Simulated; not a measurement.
**CdMe(OMe) (C₂H₆CdO): single points with varied inputs**

Aim: run CdMe(OMe) (C₂H₆CdO) under a spread of inputs, and see what each costs and gives.

Method: the settings change from run to run; program: unnamed code, Gaussian basis.

1 further run of the same task is left out (it didn't finish).

### 1 The geometry

The structure was relaxed beforehand with PBE0-D4/def2-SVP. Cd takes a core potential in def2 sets; no spin-orbit term is included.

10 atoms, charge 0, spin multiplicity 1.

Atoms are counted from 1 here; the program's logs count them from 0.

Bond lengths: Cd1–C2 2.088 Å, Cd1–O6 1.975 Å, C2–H3 1.099 Å, C2–H4 1.099 Å, C2–H5 1.100 Å, O6–C7 1.384 Å, C7–H8 1.112 Å, C7–H9 1.108 Å, C7–H10 1.112 Å. Angles: C2–Cd1–O6 175.4°, Cd1–C2–H3 110.2°, Cd1–C2–H4 110.3°, Cd1–C2–H5 110.2°, H3–C2–H4 108.7°, H3–C2–H5 108.6°, H4–C2–H5 108.7°, Cd1–O6–C7 127.0°, O6–C7–H8 114.0°, O6–C7–H9 109.7°, O6–C7–H10 114.1°, H8–C7–H9 106.1°, H8–C7–H10 106.4°, H9–C7–H10 106.0°.

As a file:

```
Cd    0.2938   -0.2814    0.5094
C    -0.0508   -0.6167    2.5411
H    -1.0952   -0.9190    2.7038
H     0.1456    0.2982    3.1182
H     0.6080   -1.4160    2.9113
O     0.7584   -0.0352   -1.3944
C    -0.0013    0.5989   -2.3626
H    -0.9764    0.1055   -2.5673
H     0.5480    0.6031   -3.3249
H    -0.2300    1.6627   -2.1348
```

### 2 PBE0-DH/def2-SVP

This run has unrestricted orbitals, atoms shaken by 0.03 Å, high accuracy.

Input file in.yaml:

```yaml
crystal:
  periodic: [false, false, false]
  atoms:
    - {symbol: Cd, position_ang: [0.246044, -0.327148, 0.503979]}
    - {symbol: C, position_ang: [-0.073494, -0.624941, 2.506760]}
    - {symbol: H, position_ang: [-1.117653, -0.894362, 2.727038]}
    - {symbol: H, position_ang: [0.138297, 0.222849, 3.129634]}
    - {symbol: H, position_ang: [0.578763, -1.374268, 2.877944]}
    - {symbol: O, position_ang: [0.754777, -0.044633, -1.414122]}
    - {symbol: C, position_ang: [0.037762, 0.604420, -2.296332]}
    - {symbol: H, position_ang: [-1.016248, 0.080270, -2.609145]}
    - {symbol: H, position_ang: [0.555512, 0.576522, -3.331068]}
    - {symbol: H, position_ang: [-0.263358, 1.677654, -2.122856]}
basis:
  gaussian: {orbitals: def2-SVP}
magnetization: {spin_polarized: true, initial_magnetization: 0}
hamiltonian: {xc: {name: PBE0-DH}}
accuracy: high
scf: {omitted_lower_state_checks: [starts]}
output: {forces: true}
```

Run with:

```sh
$ dft run in.yaml --threads 4 --pin off --events-out ev --progress --plain --max-ram 3916MiB
```

The program printed (excerpt; [...] marks lines left out):

```text
Functional definition: PBE0-DH
  name "PBE0-DH"
  cite "Brémond & Adamo, J. Chem. Phys. 135, 024106 (2011) doi:10.1063/1.3604569"
  cite "Perdew, Burke & Ernzerhof, Phys. Rev. Lett. 77, 3865 (1996) doi:10.1103/PhysRevLett.77.3865"
[...]
2449 factors; integrals over basis functions are off by at most 4.9e-9 eV
[...]
mean field -8768.24132265 eV, -322.2269252798 hartree, gradient 1.5e-8 eV, S^2 0.000000; 0 other end points of the search recorded, 0 dependent functions left out
3 core orbitals not correlated: weight in the atoms' cores, before any rotation towards them, 1.000 or more for the frozen orbitals, at most 0.000 for the correlated occupied ones
reference -8768.24132489 eV, -322.2269253621 hartree; 20, 20 occupied and 80, 80 virtual orbitals, 2449 factors
second order -28.35199418 eV of doubles, -0.00000000 eV of singles
[...]
Total energy: -8771.78532416 eV, -322.3571649332 hartree
Atom 0 at     0.246044    -0.327148     0.503979 Å, force     0.304353     0.275012    -0.800610 eV/Å
Atom 1 at    -0.073494    -0.624941     2.506760 Å, force    -1.141164     0.238890     0.026503 eV/Å
Atom 2 at    -1.117653    -0.894362     2.727038 Å, force     0.179208    -0.168581    -0.146658 eV/Å
Atom 3 at     0.138297     0.222849     3.129634 Å, force     0.173306     1.014083     0.180423 eV/Å
Atom 4 at     0.578763    -1.374268     2.877944 Å, force     0.682549    -1.272957     0.327975 eV/Å
Atom 5 at     0.754777    -0.044633    -1.414122 Å, force     1.069141    -0.986669     2.525578 eV/Å
Atom 6 at     0.037762     0.604420    -2.296332 Å, force    -3.041817     0.093848    -4.430483 eV/Å
Atom 7 at    -1.016248     0.080270    -2.609145 Å, force     1.795660     0.932206     0.843594 eV/Å
Atom 8 at     0.555512     0.576522    -3.331068 Å, force    -0.464202     0.367206     1.231966 eV/Å
Atom 9 at    -0.263358     1.677654    -2.122856 Å, force     0.442967    -0.493038     0.241712 eV/Å
Dipole moment:    -0.186431    -0.035197     0.513434 e Å
Checks for a lower state left out: starts
```

Run time: 35 s. Hardware: 4 threads of Intel Xeon at 2.50GHz, shared host; peak memory 0.98 GiB.

Largest force 5.375 eV/Å, dipole 2.63 D, ⟨S²⟩ 0.000.

### 3 revPBE/def2-mTZVP

This run has multiplicity 3, atoms shaken by 0.03 Å, D3(BJ) with three-body dispersion.

Input file in.yaml:

```yaml
crystal:
  periodic: [false, false, false]
  atoms:
    - {symbol: Cd, position_ang: [0.290386, -0.294060, 0.508952]}
    - {symbol: C, position_ang: [-0.072047, -0.577395, 2.543264]}
    - {symbol: H, position_ang: [-1.102511, -0.960405, 2.711254]}
    - {symbol: H, position_ang: [0.167392, 0.220833, 3.168810]}
    - {symbol: H, position_ang: [0.642111, -1.436414, 2.913370]}
    - {symbol: O, position_ang: [0.704376, -0.005978, -1.370892]}
    - {symbol: C, position_ang: [0.040779, 0.599622, -2.364951]}
    - {symbol: H, position_ang: [-0.987676, 0.084172, -2.558812]}
    - {symbol: H, position_ang: [0.539321, 0.610902, -3.321304]}
    - {symbol: H, position_ang: [-0.232598, 1.672989, -2.222104]}
basis:
  gaussian: {orbitals: def2-mTZVP}
magnetization: {spin_polarized: true, initial_magnetization: 2}
hamiltonian: {xc: {name: revPBE}, dispersion: d3bjatm}
output: {forces: true}
```

Launched as before.

The program printed (excerpt; [...] marks lines left out):

```text
Functional definition: revPBE
  name "revPBE"
  cite "Zhang & Yang, Phys. Rev. Lett. 80, 890 (1998) doi:10.1103/PhysRevLett.80.890"
  cite "Perdew, Burke & Ernzerhof, Phys. Rev. Lett. 77, 3865 (1996) doi:10.1103/PhysRevLett.77.3865"
[...]
1153 factors; their error is unknown
[...]
mean field -8780.16756747 eV, -322.6652066933 hartree, gradient 1.2e-5 eV, S^2 2.004640; 8 other end points of the search recorded, 0 dependent functions left out
[...]
reference -8780.16763368 eV, -322.6652091264 hartree; 24, 22 occupied and 89, 91 virtual orbitals, 1153 factors
Total energy: -8780.56601151 eV, -322.6798492414 hartree
Atom 0 at     0.290386    -0.294060     0.508952 Å, force    -1.191995    -1.046628     2.195107 eV/Å
Atom 1 at    -0.072047    -0.577395     2.543264 Å, force     0.464350    -3.345741     2.422958 eV/Å
Atom 2 at    -1.102511    -0.960405     2.711254 Å, force     0.125015     0.387040    -0.317919 eV/Å
Atom 3 at     0.167392     0.220833     3.168810 Å, force     0.175549     1.935892     1.231725 eV/Å
Atom 4 at     0.642111    -1.436414     2.913370 Å, force    -0.862337     1.066926    -0.889288 eV/Å
Atom 5 at     0.704376    -0.005978    -1.370892 Å, force     2.086157     0.600023    -3.437916 eV/Å
Atom 6 at     0.040779     0.599622    -2.364951 Å, force    -2.405086    -0.017934    -1.643509 eV/Å
Atom 7 at    -0.987676     0.084172    -2.558812 Å, force     0.783123     0.599783     0.502052 eV/Å
Atom 8 at     0.539321     0.610902    -3.321304 Å, force     0.885411    -0.128897    -0.653387 eV/Å
Atom 9 at    -0.232598     1.672989    -2.222104 Å, force    -0.060189    -0.050463     0.590178 eV/Å
Dipole moment:    -0.016908     0.279303    -0.340764 e Å
```

Wall time 12 s (4 threads of Intel Xeon at 2.50GHz, shared host).

Largest force 4.157 eV/Å, dipole 2.12 D, ⟨S²⟩ 2.005.

### 4 PBE0-DH/def2-mTZVP

Options: coordinates scaled by 0.96, a point charge of 1.00 e beside it.

Input file in.yaml:

```yaml
crystal:
  periodic: [false, false, false]
  atoms:
    - {symbol: Cd, position_ang: [0.282066, -0.270106, 0.489042]}
    - {symbol: C, position_ang: [-0.048750, -0.592076, 2.439497]}
    - {symbol: H, position_ang: [-1.051424, -0.882252, 2.595693]}
    - {symbol: H, position_ang: [0.139768, 0.286239, 2.993494]}
    - {symbol: H, position_ang: [0.583641, -1.359365, 2.794827]}
    - {symbol: O, position_ang: [0.728026, -0.033834, -1.338579]}
    - {symbol: C, position_ang: [-0.001250, 0.574937, -2.268079]}
    - {symbol: H, position_ang: [-0.937314, 0.101232, -2.464569]}
    - {symbol: H, position_ang: [0.526068, 0.578991, -3.191922]}
    - {symbol: H, position_ang: [-0.220840, 1.596224, -2.049414]}
basis:
  gaussian: {orbitals: def2-mTZVP, point_charges: [{charge: 1.00, position_ang: [4.651, -0.485, 0.920]}]}
hamiltonian: {xc: {name: PBE0-DH}}
scf: {omitted_lower_state_checks: [starts]}
```

Launched as before.

The program printed (excerpt; [...] marks lines left out):

```text
Functional definition: PBE0-DH
  name "PBE0-DH"
  cite "Brémond & Adamo, J. Chem. Phys. 135, 024106 (2011) doi:10.1063/1.3604569"
  cite "Perdew, Burke & Ernzerhof, Phys. Rev. Lett. 77, 3865 (1996) doi:10.1103/PhysRevLett.77.3865"
[...]
1159 factors; integrals over basis functions are off by at most 1.0e-3 eV
[...]
mean field -8773.88305247 eV, -322.4342550267 hartree, gradient 7.8e-6 eV, S^2 0.000000; 0 other end points of the search recorded, 0 dependent functions left out
3 core orbitals not correlated: weight in the atoms' cores, before any rotation towards them, 1.000 or more for the frozen orbitals, at most 0.000 for the correlated occupied ones
reference -8773.88307677 eV, -322.4342559197 hartree; 20, 20 occupied and 90, 90 virtual orbitals, 1159 factors
second order -23.45379738 eV of doubles, -0.00000000 eV of singles
Total energy: -8776.81480144 eV, -322.5419948142 hartree
Checks for a lower state left out: starts
```

Wall time 3.7 s (4 threads of Intel Xeon at 2.50GHz, shared host).

### 5 r2SCAN50/def2-mTZVP

This run has a grid of angular degree 11, a point charge of 2.00 e beside it.

Input file in.yaml:

```yaml
crystal:
  periodic: [false, false, false]
  atoms:
    - {symbol: Cd, position_ang: [0.293819, -0.281360, 0.509419]}
    - {symbol: C, position_ang: [-0.050781, -0.616746, 2.541143]}
    - {symbol: H, position_ang: [-1.095234, -0.919012, 2.703847]}
    - {symbol: H, position_ang: [0.145592, 0.298166, 3.118223]}
    - {symbol: H, position_ang: [0.607959, -1.416005, 2.911278]}
    - {symbol: O, position_ang: [0.758360, -0.035244, -1.394353]}
    - {symbol: C, position_ang: [-0.001302, 0.598893, -2.362582]}
    - {symbol: H, position_ang: [-0.976369, 0.105451, -2.567259]}
    - {symbol: H, position_ang: [0.547987, 0.603116, -3.324918]}
    - {symbol: H, position_ang: [-0.230041, 1.662733, -2.134806]}
basis:
  gaussian: {orbitals: def2-mTZVP, final_grid: {core_spheres: 5, valence_spheres: 4, degree: 11}, point_charges: [{charge: 2.00, position_ang: [4.340, 0.431, -0.226]}]}
hamiltonian: {xc: {name: r2SCAN50}}
scf: {omitted_lower_state_checks: [starts]}
output: {forces: true}
```

Launched as before.

The program printed (excerpt; [...] marks lines left out):

```text
Functional definition: r2SCAN50
  name "r2SCAN50"
  cite "Bursch, Neugebauer, Ehlert & Grimme, J. Chem. Phys. 156, 134105 (2022) doi:10.1063/5.0086040"
  cite "Furness, Kaplan, Ning, Perdew & Sun, J. Phys. Chem. Lett. 11, 8208 (2020) doi:10.1021/acs.jpclett.0c02405"
  cite "Furness, Kaplan, Ning, Perdew & Sun, J. Phys. Chem. Lett. 11, 9248 (2020) doi:10.1021/acs.jpclett.0c03077"
  parent r2scan
[...]
1160 factors; integrals over basis functions are off by at most 1.1e-3 eV
[...]
mean field -8781.82603705 eV, -322.7261543262 hartree, gradient 2.1e-5 eV, S^2 0.000000; 0 other end points of the search recorded, 0 dependent functions left out
[...]
reference -8781.82604299 eV, -322.7261545442 hartree; 23, 23 occupied and 90, 90 virtual orbitals, 1160 factors
Total energy: -8781.82604299 eV, -322.7261545442 hartree
Atom 0 at     0.293819    -0.281360     0.509419 Å, force    -0.883334    -0.143792     0.314601 eV/Å
Atom 1 at    -0.050781    -0.616746     2.541143 Å, force     0.402157    -0.032701     0.694977 eV/Å
Atom 2 at    -1.095234    -0.919012     2.703847 Å, force     0.555657     0.180944    -0.348888 eV/Å
Atom 3 at     0.145592     0.298166     3.118223 Å, force    -0.154314    -0.559753    -0.313541 eV/Å
Atom 4 at     0.607959    -1.416005     2.911278 Å, force    -0.436400     0.474975    -0.159335 eV/Å
Atom 5 at     0.758360    -0.035244    -1.394353 Å, force     1.416359    -0.151576     0.604078 eV/Å
Atom 6 at    -0.001302     0.598893    -2.362582 Å, force    -0.827173     0.920937    -1.314438 eV/Å
Atom 7 at    -0.976369     0.105451    -2.567259 Å, force     0.803844     0.228107     0.318693 eV/Å
Atom 8 at     0.547987     0.603116    -3.324918 Å, force    -0.328858    -0.080888     0.629007 eV/Å
Atom 9 at    -0.230041     1.662733    -2.134806 Å, force     0.199540    -0.756350    -0.028411 eV/Å
Dipole moment:    -0.922318    -0.075768     0.499490 e Å
Checks for a lower state left out: starts
```

Run time: 3.3 s. Hardware: 4 threads of Intel Xeon at 2.50GHz, shared host.

Largest force 1.806 eV/Å, dipole 5.05 D.

### 6 All runs side by side

| level | charge | multiplicity | geometry | functions | energy (eV) | time |
| --- | --- | --- | --- | --- | --- | --- |
| PBE0-DH/def2-SVP | 0 | 1 | shaken | 103 | -8771.785 | 35 s |
| revPBE/def2-mTZVP | 0 | 3 | shaken | 113 | -8780.566 | 12 s |
| PBE0-DH/def2-mTZVP | 0 | 1 | scaled, point charge | 113 | -8776.815 | 3.7 s |
| r2SCAN50/def2-mTZVP | 0 | 1 | relaxed, point charge | 113 | -8781.826 | 3.3 s |

### 7 Summary of results

| quantity | value |
| --- | --- |
| runs | 4 |
| quickest | r2SCAN50/def2-mTZVP, 3.3 s |
| slowest | PBE0-DH/def2-SVP, 35 s |

**Reading.** The runs differ in state or geometry as well as level, so their energies can't be set against each other. PBE0-DH/def2-SVP took 11 times as long as r2SCAN50/def2-mTZVP. The jobs differ in tasks and options as well as level.
